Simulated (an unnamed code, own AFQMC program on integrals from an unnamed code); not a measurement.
# Se₂+ (doublet): AFQMC on the coupled-cluster ladder, cc-pVDZ

How near does AFQMC come to the top of the ladder for Se₂+ (doublet)?

Computed with the unnamed code, Gaussian basis, and an in-house AFQMC program on its integrals; all values are calculated. Level: cc-pVDZ, frozen cores.

The runs, in order: PBE (unrestricted); r2SCAN (unrestricted); PBE0 (unrestricted); B3LYP (unrestricted); wB97M-V (unrestricted); B2PLYP (unrestricted); CCSD(T) on UHF; CCSDT(Q) on UHF; CCSD(T) on UHF; CCSD(T) on UHF; Phaseless AFQMC, CISD trial on UHF; Phaseless AFQMC, single-determinant trial on UHF; Free-projection AFQMC, CISD trial on UHF; Phaseless AFQMC, CID trial on UHF; CCSD(T) on ROHF; CCSDT(Q) on ROHF; Phaseless AFQMC, CISD trial on ROHF; Phaseless AFQMC, single-determinant trial on ROHF; Free-projection AFQMC, CISD trial on ROHF; Phaseless AFQMC, CID trial on ROHF.

**1. The system**

The geometry is a PBE0/def2-TZVP stationary point (not a proven minimum). No spin-orbit coupling is included. The filled d shell of Se may be among the frozen orbitals whatever the setting's name suggests; the logs give the count.

2 atoms, charge 1, spin multiplicity 2.

Atoms are counted from 1 here; the program's logs count them from 0.

Bond lengths: Se1–Se2 2.087 Å.

**2. PBE (unrestricted)**

The input, in.yaml:

```yaml
crystal:
  periodic: [false, false, false]
  atoms:
    - {symbol: Se, position_ang: [0.000000, 0.000000, 0.000000]}
    - {symbol: Se, position_ang: [0.000000, 0.000000, 2.087000]}
basis:
  gaussian: {orbitals: cc-pVDZ}
total_charge: 1
magnetization: {spin_polarized: true, initial_magnetization: 1}
hamiltonian: {xc: {name: PBE}}
output: {orbitals: {seedname: orbitals}}
```

Run with:

```sh
> dft run in.yaml --threads 1 --pin off --events-out ev --progress --plain --max-ram 1843MiB
```

The log of the run, shortened:

```text
Functional definition: PBE
  name "PBE"
  cite "Perdew, Burke & Ernzerhof, Phys. Rev. Lett. 77, 3865 (1996) doi:10.1103/PhysRevLett.77.3865"
  parent pbe
[...]
658 factors; integrals over basis functions are off by at most 1.1e-3 eV
[...]
mean field -130669.45180111 eV, -4802.0137827554 hartree, gradient 2.3e-5 eV, S^2 0.751049; 2 other end points of the search recorded, 0 dependent functions left out
reference -130669.45182349 eV, -4802.0137835776 hartree; 34, 33 occupied and 20, 21 virtual orbitals, 658 factors
Total energy: -130669.45182349 eV, -4802.0137835776 hartree
```

Run time: 2.8 s. Hardware: 1 thread of Arm Neoverse V1, shared host.

From the report: ⟨S²⟩ of the determinant 0.751 (pure doublet: 0.75).

**3. r2SCAN (unrestricted)**

Changes to in.yaml since step 2:

```diff
@@ -9,3 +9,2 @@
 magnetization: {spin_polarized: true, initial_magnetization: 1}
-hamiltonian: {xc: {name: PBE}}
-output: {orbitals: {seedname: orbitals}}
+hamiltonian: {xc: {name: r2SCAN}}
```

The command is unchanged.

The log of the run, shortened:

```text
Functional definition: r2SCAN
  name "r2SCAN"
  cite "Furness, Kaplan, Ning, Perdew & Sun, J. Phys. Chem. Lett. 11, 8208 (2020) doi:10.1021/acs.jpclett.0c02405"
  cite "Furness, Kaplan, Ning, Perdew & Sun, J. Phys. Chem. Lett. 11, 9248 (2020) doi:10.1021/acs.jpclett.0c03077"
  parent r2scan
[...]
658 factors; integrals over basis functions are off by at most 1.1e-3 eV
[...]
mean field -130688.01051594 eV, -4802.6958029456 hartree, gradient 5.3e-6 eV, S^2 0.752219; 4 other end points of the search recorded, 0 dependent functions left out
reference -130688.01052266 eV, -4802.6958031926 hartree; 34, 33 occupied and 20, 21 virtual orbitals, 658 factors
Total energy: -130688.01052266 eV, -4802.6958031926 hartree
```

Run time: 7 s. Hardware: 1 thread of Arm Neoverse V1, shared host.

From the report: ⟨S²⟩ of the determinant 0.752 (pure doublet: 0.75).

**4. PBE0 (unrestricted)**

Changes to in.yaml since step 3:

```diff
@@ -9,2 +9,3 @@
 magnetization: {spin_polarized: true, initial_magnetization: 1}
-hamiltonian: {xc: {name: r2SCAN}}
+hamiltonian: {xc: {name: PBE0}}
+output: {orbitals: {seedname: orbitals}}
```

The command is unchanged.

The log of the run, shortened:

```text
Functional definition: PBE0
  name "PBE0"
  cite "Adamo & Barone, J. Chem. Phys. 110, 6158 (1999) doi:10.1063/1.478522"
  cite "Perdew, Burke & Ernzerhof, Phys. Rev. Lett. 77, 3865 (1996) doi:10.1103/PhysRevLett.77.3865"
  parent pbe
[...]
658 factors; integrals over basis functions are off by at most 1.1e-3 eV
[...]
mean field -130673.20541507 eV, -4802.1517255238 hartree, gradient 2.0e-6 eV, S^2 0.752811; 1 other end points of the search recorded, 0 dependent functions left out
reference -130673.20543169 eV, -4802.1517261346 hartree; 34, 33 occupied and 20, 21 virtual orbitals, 658 factors
Total energy: -130673.20543169 eV, -4802.1517261346 hartree
```

Wall time 2.9 s (1 thread of Arm Neoverse V1, shared host).

From the report: ⟨S²⟩ of the determinant 0.753 (pure doublet: 0.75).

**5. B3LYP (unrestricted)**

Changes to in.yaml since step 4:

```diff
@@ -9,3 +9,2 @@
 magnetization: {spin_polarized: true, initial_magnetization: 1}
-hamiltonian: {xc: {name: PBE0}}
-output: {orbitals: {seedname: orbitals}}
+hamiltonian: {xc: {name: B3LYP}}
```

Same command.

The log of the run, shortened:

```text
Functional definition: B3LYP
  name "B3LYP"
  cite "Stephens, Devlin, Chabalowski & Frisch, J. Phys. Chem. 98, 11623 (1994) doi:10.1021/j100096a001"
  cite "Becke, Phys. Rev. A 38, 3098 (1988) doi:10.1103/PhysRevA.38.3098"
  cite "Lee, Yang & Parr, Phys. Rev. B 37, 785 (1988) doi:10.1103/PhysRevB.37.785"
  cite "Vosko, Wilk & Nusair, Can. J. Phys. 58, 1200 (1980) doi:10.1139/p80-159"
[...]
658 factors; integrals over basis functions are off by at most 1.1e-3 eV
[...]
mean field -130690.64169713 eV, -4802.7924970711 hartree, gradient 1.3e-5 eV, S^2 0.752066; 2 other end points of the search recorded, 0 dependent functions left out
reference -130690.64186714 eV, -4802.7925033186 hartree; 34, 33 occupied and 20, 21 virtual orbitals, 658 factors
Total energy: -130690.64186714 eV, -4802.7925033186 hartree
```

It took 3.4 s on 1 thread of Arm Neoverse V1, shared host.

From the report: ⟨S²⟩ of the determinant 0.752 (pure doublet: 0.75).

**6. wB97M-V (unrestricted)**

Changes to in.yaml since step 5:

```diff
@@ -9,2 +9,3 @@
 magnetization: {spin_polarized: true, initial_magnetization: 1}
-hamiltonian: {xc: {name: B3LYP}}
+hamiltonian: {xc: {name: wB97M-V}}
+output: {orbitals: {seedname: orbitals}}
```

The command is unchanged.

The log of the run, shortened:

```text
Functional definition: wB97M-V
  name "wB97M-V"
  cite "Mardirossian & Head-Gordon, J. Chem. Phys. 144, 214110 (2016) doi:10.1063/1.4952647"
  cite "Becke, J. Chem. Phys. 107, 8554 (1997) doi:10.1063/1.475007"
  cite "Vydrov & Van Voorhis, J. Chem. Phys. 133, 244103 (2010) doi:10.1063/1.3521275"
  # Of w^i u^j: cxij and so on, Table III.
[...]
  gx(w, u) = 1 - cx + cx01*u + cx10*w
[...]
658 factors; integrals over basis functions are off by at most 1.1e-3 eV
134 factors; integrals over basis functions are off by at most 7.1e-6 eV
[...]
mean field -130681.34204345 eV, -4802.4507411018 hartree, gradient 2.1e-6 eV, S^2 0.752909; 2 other end points of the search recorded, 0 dependent functions left out
reference -130681.34206976 eV, -4802.4507420686 hartree; 34, 33 occupied and 20, 21 virtual orbitals, 658 factors
Total energy: -130681.34206976 eV, -4802.4507420686 hartree
```

Run time: 12 s. Hardware: 1 thread of Arm Neoverse V1, shared host; peak memory 0.26 GiB.

From the report: ⟨S²⟩ of the determinant 0.753 (pure doublet: 0.75).

**7. B2PLYP (unrestricted)**

Changes to in.yaml since step 6:

```diff
@@ -9,3 +9,3 @@
 magnetization: {spin_polarized: true, initial_magnetization: 1}
-hamiltonian: {xc: {name: wB97M-V}}
-output: {orbitals: {seedname: orbitals}}
+hamiltonian: {xc: {name: B2PLYP}}
+correlation: {electrons: outside_noble_gas}
```

Same command.

The log of the run, shortened:

```text
Functional definition: B2PLYP
  name "B2PLYP"
  cite "Grimme, J. Chem. Phys. 124, 034108 (2006) doi:10.1063/1.2148954"
  cite "Becke, Phys. Rev. A 38, 3098 (1988) doi:10.1103/PhysRevA.38.3098"
  cite "Lee, Yang & Parr, Phys. Rev. B 37, 785 (1988) doi:10.1103/PhysRevB.37.785"
[...]
658 factors; integrals over basis functions are off by at most 1.1e-3 eV
[...]
mean field -130663.67752246 eV, -4801.8015819287 hartree, gradient 2.5e-6 eV, S^2 0.895937; 6 other end points of the search recorded, 0 dependent functions left out
28 core orbitals not correlated: weight in the atoms' cores, before any rotation towards them, 1.000 or more for the frozen orbitals, at most 0.000 for the correlated occupied ones
reference -130663.67762958 eV, -4801.8015858655 hartree; 6, 5 occupied and 20, 21 virtual orbitals, 658 factors
second order -7.51398962 eV of doubles, -0.00000000 eV of singles
Total energy: -130665.70640678 eV, -4801.8761420523 hartree
```

Wall time 9 s (1 thread of Arm Neoverse V1, shared host).

From the report: ⟨S²⟩ of the determinant 0.896 (pure doublet: 0.75).

**8. CCSD(T) on UHF**

Changes to in.yaml since step 7:

```diff
@@ -9,3 +9,2 @@
 magnetization: {spin_polarized: true, initial_magnetization: 1}
-hamiltonian: {xc: {name: B2PLYP}}
-correlation: {electrons: outside_noble_gas}
+correlation: {method: ccsd_t, electrons: outside_noble_gas, hamiltonian_folder: ham}
```

Launched as before.

The log of the run, shortened:

```text
Functional definition: HF
  name "HF"
  cite "Fock, Z. Phys. 61, 126 (1930) doi:10.1007/BF01340294"
  parent pbe
[...]
658 factors; integrals over basis functions are off by at most 1.1e-3 eV
[...]
mean field -130596.29372901 eV, -4799.3252731937 hartree, gradient 9.6e-7 eV, S^2 1.357658; 12 other end points of the search recorded, 0 dependent functions left out
[...]
reference -130596.29372901 eV, -4799.3252731937 hartree; 6, 5 occupied and 20, 21 virtual orbitals, 658 factors
second order -4.91108239 eV of doubles, -0.00000000 eV of singles
cycle   1  -6.02923917 eV  change   -2.7e-3 eV  update   4.7e-3
[...]
cycle  11  -6.04661342 eV  change    4.7e-7 eV  update   4.2e-6
perturbative correction -0.31123825 eV, -0.0114377946 hartree
Total energy: -130602.65158067 eV, -4799.5589199330 hartree
```

It took 13 s on 1 thread of Arm Neoverse V1, shared host.

From the report: ⟨S²⟩ of the determinant 1.358 (pure doublet: 0.75); correlation -6.3579 eV; T1 0.090; largest double amplitude 0.21. The determinant is far from a pure spin state, so its energy mixes those of several spin states (harmless only where they are near-degenerate, as at dissociation).

This run also writes the integrals to the folder ham.

**9. CCSDT(Q) on UHF**

Changes to in.yaml since step 8:

```diff
@@ -9,2 +9,2 @@
 magnetization: {spin_polarized: true, initial_magnetization: 1}
-correlation: {method: ccsd_t, electrons: outside_noble_gas, hamiltonian_folder: ham}
+correlation: {method: ccsdt_q, electrons: outside_noble_gas}
```

Same command.

The log of the run, shortened:

```text
Functional definition: HF
  name "HF"
  cite "Fock, Z. Phys. 61, 126 (1930) doi:10.1007/BF01340294"
  parent pbe
[...]
1067 factors; integrals over basis functions are off by at most 1.1e-7 eV
[...]
mean field -130596.29391217 eV, -4799.3252799249 hartree, gradient 7.3e-6 eV, S^2 1.357652; 11 other end points of the search recorded, 0 dependent functions left out
[...]
reference -130596.29391217 eV, -4799.3252799249 hartree; 6, 5 occupied and 20, 21 virtual orbitals, 1067 factors
second order -4.91107523 eV of doubles, -0.00000000 eV of singles
cycle   1  -5.36792795 eV  change   -4.6e-1 eV  update   1.1e-1
[...]
cycle  23  -6.41783476 eV  change    6.2e-7 eV  update   1.0e-6
perturbative correction -0.05130919 eV, -0.0018855781 hartree
Total energy: -130602.76305613 eV, -4799.5630165804 hartree
```

Wall time 22 s (1 thread of Arm Neoverse V1, shared host).

From the report: ⟨S²⟩ of the determinant 1.358 (pure doublet: 0.75); correlation -6.4691 eV; T1 0.103; largest double amplitude 0.26. The determinant is far from a pure spin state, so its energy mixes those of several spin states (harmless only where they are near-degenerate, as at dissociation).

**10. CCSD(T) on UHF**

The input, in.yaml:

```yaml
crystal:
  periodic: [false, false, false]
  atoms:
    - {symbol: Se, position_ang: [0.000000, 0.000000, 0.000000]}
    - {symbol: Se, position_ang: [0.000000, 0.000000, 2.087000]}
basis:
  gaussian: {orbitals: def2-TZVPP}
total_charge: 1
magnetization: {spin_polarized: true, initial_magnetization: 1}
correlation: {method: ccsd_t, electrons: outside_noble_gas}
```

Same command.

The log of the run, shortened:

```text
Functional definition: HF
  name "HF"
  cite "Fock, Z. Phys. 61, 126 (1930) doi:10.1007/BF01340294"
  parent pbe
[...]
655 factors; integrals over basis functions are off by at most 1.2e-3 eV
[...]
mean field -130598.15045168 eV, -4799.3935064935 hartree, gradient 2.8e-6 eV, S^2 1.374680; 13 other end points of the search recorded, 0 dependent functions left out
[...]
reference -130598.15045168 eV, -4799.3935064935 hartree; 6, 5 occupied and 62, 63 virtual orbitals, 655 factors
second order -6.47327336 eV of doubles, -0.00000000 eV of singles
cycle   1  -7.63571928 eV  change   -2.9e-1 eV  update   2.0e-2
[...]
cycle  11  -7.67033356 eV  change    6.1e-6 eV  update   1.2e-5
perturbative correction -0.50122488 eV, -0.0184196746 hartree
Total energy: -130606.32201013 eV, -4799.6938057275 hartree
```

It took 42 s on 1 thread of Arm Neoverse V1, shared host; peak memory 0.29 GiB.

From the report: ⟨S²⟩ of the determinant 1.375 (pure doublet: 0.75); correlation -8.1716 eV; T1 0.087; largest double amplitude 0.18. The determinant is far from a pure spin state, so its energy mixes those of several spin states (harmless only where they are near-degenerate, as at dissociation).

**11. CCSD(T) on UHF**

Changes to in.yaml since step 10:

```diff
@@ -6,3 +6,3 @@
 basis:
-  gaussian: {orbitals: def2-TZVPP}
+  gaussian: {orbitals: "def2-QZVPP.json"}
 total_charge: 1
```

The command is unchanged.

The log of the run, shortened:

```text
Functional definition: HF
  name "HF"
  cite "Fock, Z. Phys. 61, 126 (1930) doi:10.1007/BF01340294"
  parent pbe
[...]
1198 factors; integrals over basis functions are off by at most 5.4e-4 eV
[...]
mean field -130600.75182846 eV, -4799.4891053268 hartree, gradient 2.2e-6 eV, S^2 1.380641; 17 other end points of the search recorded, 0 dependent functions left out
[...]
reference -130600.75182846 eV, -4799.4891053268 hartree; 6, 5 occupied and 144, 145 virtual orbitals, 1198 factors
second order -7.06295269 eV of doubles, -0.00000000 eV of singles
cycle   1  -8.13204098 eV  change   -6.3e-1 eV  update   2.5e-2
[...]
cycle  11  -8.17486426 eV  change   -4.1e-6 eV  update   1.2e-5
perturbative correction -0.55978144 eV, -0.0205715883 hartree
Total energy: -130609.48647416 eV, -4799.8100976357 hartree
```

It took 4 min on 1 thread of Arm Neoverse V1, shared host; peak memory 1.5 GiB.

From the report: ⟨S²⟩ of the determinant 1.381 (pure doublet: 0.75); correlation -8.7346 eV; T1 0.087; largest double amplitude 0.18. The determinant is far from a pure spin state, so its energy mixes those of several spin states (harmless only where they are near-degenerate, as at dissociation).

**12. Phaseless AFQMC, CISD trial on UHF**

It reads the integrals that the CCSD(T) run on this determinant wrote.

Run with:

```sh
> afqmc ham --method phaseless --trial cisd --walkers 60 --populations 1 --least-time 40 --time-step 0.005 --steps-per-block 50 --equilibration-blocks 28 --max-blocks 300 --target-error 0.0004 --factor-cut 1e-05 --start spin_pure --seed 3288 --release-times 0.24,0.51,0.99,1.62,2.4 --release-step 0.03 --release-every 4 --taylor-order 6
```

The log of the run:

```text
orbitals 26  electrons 6 5  factors 192 of 658
reference energy -4799.32527319 Eh
CCSD correlation -0.22220882 Eh in 16 cycles, weight of the determinant in the CISD state 0.7042
energy of the start -4799.510471 Eh
 block  time / (1/Eh)  mean weight  energy / Eh
     1     0.250  0.9988  -4799.522703
     2     0.500  0.9998  -4799.537230
     3     0.750  0.9977  -4799.540793
     4     1.000  1.0004  -4799.547934
     5     1.250  0.9989  -4799.554141
     6     1.500  1.0013  -4799.560142
     7     1.750  1.0020  -4799.560358
     8     2.000  1.0003  -4799.555634
     9     2.250  0.9996  -4799.567650
    10     2.500  0.9991  -4799.551940
    17     4.250  0.9994  -4799.557808
    25     6.250  1.0008  -4799.576928
    33     8.250  0.9996  -4799.562225
    41    10.250  0.9994  -4799.559110
    49    12.250  0.9996  -4799.560722
    57    14.250  1.0001  -4799.563852
    65    16.250  0.9996  -4799.559636
    73    18.250  1.0003  -4799.550822
    81    20.250  0.9982  -4799.564949
    89    22.250  0.9996  -4799.556718
    97    24.250  0.9999  -4799.554639
   105    26.250  0.9985  -4799.584448
   113    28.250  0.9996  -4799.559265
   121    30.250  1.0006  -4799.555174
   129    32.250  0.9991  -4799.553281
   137    34.250  0.9986  -4799.562292
   145    36.250  0.9993  -4799.559682
   153    38.250  1.0009  -4799.559960
   161    40.250  1.0002  -4799.564187
   169    42.250  1.0010  -4799.555334
   177    44.250  0.9973  -4799.560023
   185    46.250  1.0007  -4799.571790
   193    48.250  1.0001  -4799.565324
   201    50.250  1.0006  -4799.557387
   209    52.250  0.9996  -4799.571794
   217    54.250  1.0000  -4799.561545
   225    56.250  0.9962  -4799.548670
   233    58.250  0.9973  -4799.567017
   241    60.250  0.9987  -4799.563791
   249    62.250  0.9996  -4799.550054
   257    64.250  1.0014  -4799.561846
   265    66.250  0.9994  -4799.564554
   273    68.250  0.9977  -4799.570099
   281    70.250  0.9997  -4799.553556
   289    72.250  1.0000  -4799.567246
   297    74.250  0.9996  -4799.556370
   305    76.250  0.9986  -4799.569382
   313    78.250  0.9982  -4799.553798
   321    80.250  0.9990  -4799.570189
blocks merged  error / Eh  count
     1  0.000382  300
     2  0.000465  150
     4  0.000516  75
     8  0.000600  37
    16  0.000701  18
    32  0.000566  9
released: time / (1/Eh)  energy / Eh  error  mean overlap
  0.24  -4799.561700  0.000725  1.0052
  0.51  -4799.560727  0.000695  1.0184
  0.99  -4799.560271  0.001089  1.0465
  1.62  -4799.562487  0.000903  1.0229
  2.40  -4799.562786  0.001156  1.0159
energy -4799.560998 +/- 0.000701 Eh
```

Energy -130602.7081 ± 0.0191 eV. Caveats: constraint bias not in the error; error above the target.

**13. Phaseless AFQMC, single-determinant trial on UHF**

It reads the integrals that the CCSD(T) run on this determinant wrote.

Run with:

```sh
> afqmc ham --method phaseless --trial hf --walkers 120 --populations 1 --least-time 40 --time-step 0.005 --steps-per-block 20 --equilibration-blocks 112 --max-blocks 600 --target-error 0.0012000000000000001 --factor-cut 1e-05 --start spin_pure --seed 2700 --taylor-order 6
```

The log of the run:

```text
orbitals 26  electrons 6 5  factors 192 of 658
reference energy -4799.32527319 Eh
CCSD correlation -0.22220882 Eh in 16 cycles, weight of the determinant in the CISD state 0.7042
energy of the start -4799.336369 Eh
 block  time / (1/Eh)  mean weight  energy / Eh
     1     0.100  1.0011  -4799.373814
     2     0.200  1.0016  -4799.403982
     3     0.300  0.9998  -4799.423494
     4     0.400  1.0020  -4799.444028
     5     0.500  1.0010  -4799.459363
     6     0.600  1.0010  -4799.473976
     7     0.700  1.0006  -4799.482675
     8     0.800  1.0012  -4799.497748
     9     0.900  1.0000  -4799.509534
    10     1.000  1.0014  -4799.520070
    18     1.800  0.9999  -4799.525931
    35     3.500  1.0003  -4799.529756
    52     5.200  1.0002  -4799.574423
    69     6.900  0.9996  -4799.579324
    86     8.600  0.9997  -4799.543876
   103    10.300  0.9998  -4799.582238
   120    12.000  0.9993  -4799.568346
   137    13.700  1.0011  -4799.562638
   154    15.400  0.9998  -4799.555024
   171    17.100  0.9997  -4799.572107
   188    18.800  1.0036  -4799.575177
   205    20.500  0.9987  -4799.530852
   222    22.200  0.9992  -4799.553166
   239    23.900  0.9991  -4799.547998
   256    25.600  0.9998  -4799.571456
   273    27.300  0.9990  -4799.556828
   290    29.000  0.9989  -4799.557200
   307    30.700  1.0001  -4799.570921
   324    32.400  1.0012  -4799.582966
   341    34.100  0.9997  -4799.556619
   358    35.800  1.0005  -4799.597909
   375    37.500  1.0000  -4799.557624
   392    39.200  0.9994  -4799.544221
   409    40.900  1.0012  -4799.536891
   426    42.600  0.9997  -4799.579615
   443    44.300  0.9984  -4799.558089
   460    46.000  0.9993  -4799.560527
   477    47.700  1.0005  -4799.544128
   494    49.400  1.0008  -4799.542834
   511    51.100  0.9985  -4799.554859
   528    52.800  1.0007  -4799.545593
   545    54.500  0.9999  -4799.569969
   562    56.200  0.9995  -4799.546882
   579    57.900  0.9992  -4799.542103
   596    59.600  1.0023  -4799.548841
   613    61.300  0.9990  -4799.595780
   630    63.000  1.0012  -4799.562501
   647    64.700  1.0006  -4799.553094
   664    66.400  1.0007  -4799.551789
   681    68.100  0.9985  -4799.573046
   698    69.800  1.0008  -4799.570317
blocks merged  error / Eh  count
     1  0.000639  600
     2  0.000845  300
     4  0.001089  150
     8  0.001342  75
    16  0.001615  37
    32  0.001353  18
    64  0.001089  9
energy -4799.558859 +/- 0.001615 Eh
```

Hardware: 1 thread of Arm Neoverse V1, shared host.

Energy -130602.6499 ± 0.0439 eV. Caveats: constraint bias not in the error.

**14. Free-projection AFQMC, CISD trial on UHF**

It reads the integrals that the CCSD(T) run on this determinant wrote.

Run with:

```sh
> afqmc ham --method free --trial cisd --walkers 60 --time-step 0.03 --max-blocks 80 --target-error 0.0004 --factor-cut 1e-05 --seed 2300 --times 0,0.21,0.42,0.81,1.2,1.8,2.4,3 --taylor-order 8
```

The log of the run:

```text
orbitals 26  electrons 6 5  factors 192 of 658
reference energy -4799.32527319 Eh
CCSD correlation -0.22220882 Eh in 16 cycles, weight of the determinant in the CISD state 0.7042
repeat  energy at the last time / Eh  error
    10  -4799.559185  0.001949
    20  -4799.558928  0.001860
    30  -4799.560202  0.001517
    40  -4799.560750  0.001228
    50  -4799.561765  0.001119
    60  -4799.561262  0.000989
    70  -4799.561735  0.000932
    80  -4799.562015  0.000855
time / (1/Eh)  energy / Eh  error  mean overlap
  0.00  -4799.547816  0.000420  1.4208
  0.21  -4799.552066  0.000450  1.4285
  0.42  -4799.555031  0.000481  1.4302
  0.81  -4799.558285  0.000589  1.4250
  1.20  -4799.559697  0.000632  1.4314
  1.80  -4799.560502  0.000725  1.4375
  2.40  -4799.560904  0.000904  1.4620
  3.00  -4799.562015  0.000855  1.4638
energy -4799.562015 +/- 0.000855 Eh
```

Energy -130602.7358 ± 0.0233 eV. Caveats: remainder of the start not in the error; start is not spin pure; error above the target.

(Part 1 of 2 ends here.)
